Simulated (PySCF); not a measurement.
**Zinc: the same states on changed settings**

The task here is to estimate one member of a computed series from the others.

Method: unrestricted determinants in a Gaussian basis, no spin-orbit coupling in the energies. Code: PySCF 2.14.0.

## The atom as given

* Element: zinc (Z = 30)
* Basis: Sapporo-DKH3-DZP-2012 (6s4p3d1f, 40 functions)
* Hamiltonian: scalar relativity by spin-free X2C-1e
* State 1: Zn: [Ar] 3d10 4s2, closed-shell 1S
* State 2: Zn⁺: [Ar] 3d10 4s1, 2S determinant
* Methods: UHF, PBE, TPSS, MP2, CCSD(T)
* Core shells frozen in the correlated runs: valence: [Ar] (for Zn)

The outer shells:

Zn [Ar] 3d10 4s2
```
[Ar] core
3d [↑↓][↑↓][↑↓][↑↓][↑↓]
4s [↑↓]
```

Zn+ [Ar] 3d10 4s1
```
[Ar] core
3d [↑↓][↑↓][↑↓][↑↓][↑↓]
4s [↑ ]
```

The sound run (Sapporo-DKH3-DZP-2012, the spin-free X2C one-electron Hamiltonian (Gaussian nucleus), symmetry-adapted start, fine grid, valence correlation) gave:

| species | method | energy (hartree) |
| --- | --- | --- |
| Zn | UHF | -1794.22554 |
| Zn | PBE | -1795.63350 |
| Zn | TPSS | -1795.88377 |
| Zn | MP2 (valence) | -1794.67431 |
| Zn | CCSD(T) (valence) | -1794.64770 |
| Zn⁺ | UHF | -1793.93776 |
| Zn⁺ | PBE | -1795.28613 |
| Zn⁺ | TPSS | -1795.54461 |
| Zn⁺ | MP2 (valence) | -1794.34786 |
| Zn⁺ | CCSD(T) (valence) | -1794.31359 |

The runs were made by one driver on top of PySCF. The scripts below sum up each run's settings (the driver also hands on starting orbitals that pick excited configurations, and frozen orbitals as a list rather than a count), and the logs come from the driver's own runs.

Set-up of the first run:

It was started by

```sh
> OMP_NUM_THREADS=1 python atomrun2.py TASK.json OUT
```

File input.py:

```python
from pyscf import gto, scf, dft, mp, cc
import basis_set_exchange as bse
mol = gto.M(atom="Zn 0 0 0", charge=0, spin=0, symmetry="D2h",
            basis=gto.basis.parse(bse.get_basis("Sapporo-DKH3-DZP-2012", elements=["Zn"], fmt="nwchem", header=False)),
            nucmod="G")
mf = scf.UHF(mol).sfx2c1e()
mf.irrep_nelec = {'Ag': (6, 6), 'B1g': (1, 1), 'B2g': (1, 1), 'B3g': (1, 1), 'B1u': (2, 2), 'B2u': (2, 2), 'B3u': (2, 2)}
mf.init_guess = "atom"
mf.max_cycle = 50
mf.level_shift = 0.5
mf.conv_check = False  # no last unshifted cycle
mf.kernel()
```

Steps of the session up to this table: Changed run, Zn; Changed run, Zn⁺.

One of the session's tables, all rows but one given; the rest of the session is left out.

Ionisation energy of Zn:

| method | sound run (eV) |
| --- | --- |
| UHF | 7.831 |
| PBE | 9.452 |
| TPSS | ? |
| MP2 | 8.883 |
| SCS-MP2 | 8.908 |
| CCSD | 9.016 |
| CCSD(T) | 9.092 |

Estimate the missing values for TPSS.

**Answer.** sound run (eV): 9.229. In the column «sound run (eV)» it lies between CCSD(T) (9.092) and PBE (9.452).

To keep in mind: A level shift leaves the converged SCF energy unchanged but raises the virtual orbital energies, which shrinks MP2 if it is not removed, as here.

Cost: 20 of the runs behind this (PySCF) took 0.02 to 2.8 s of wall time each (median 0.47 s), on one thread of Arm Neoverse V1. The hosts were shared, so the times are rough. Work shared with other runs, such as the integrals, isn't counted.
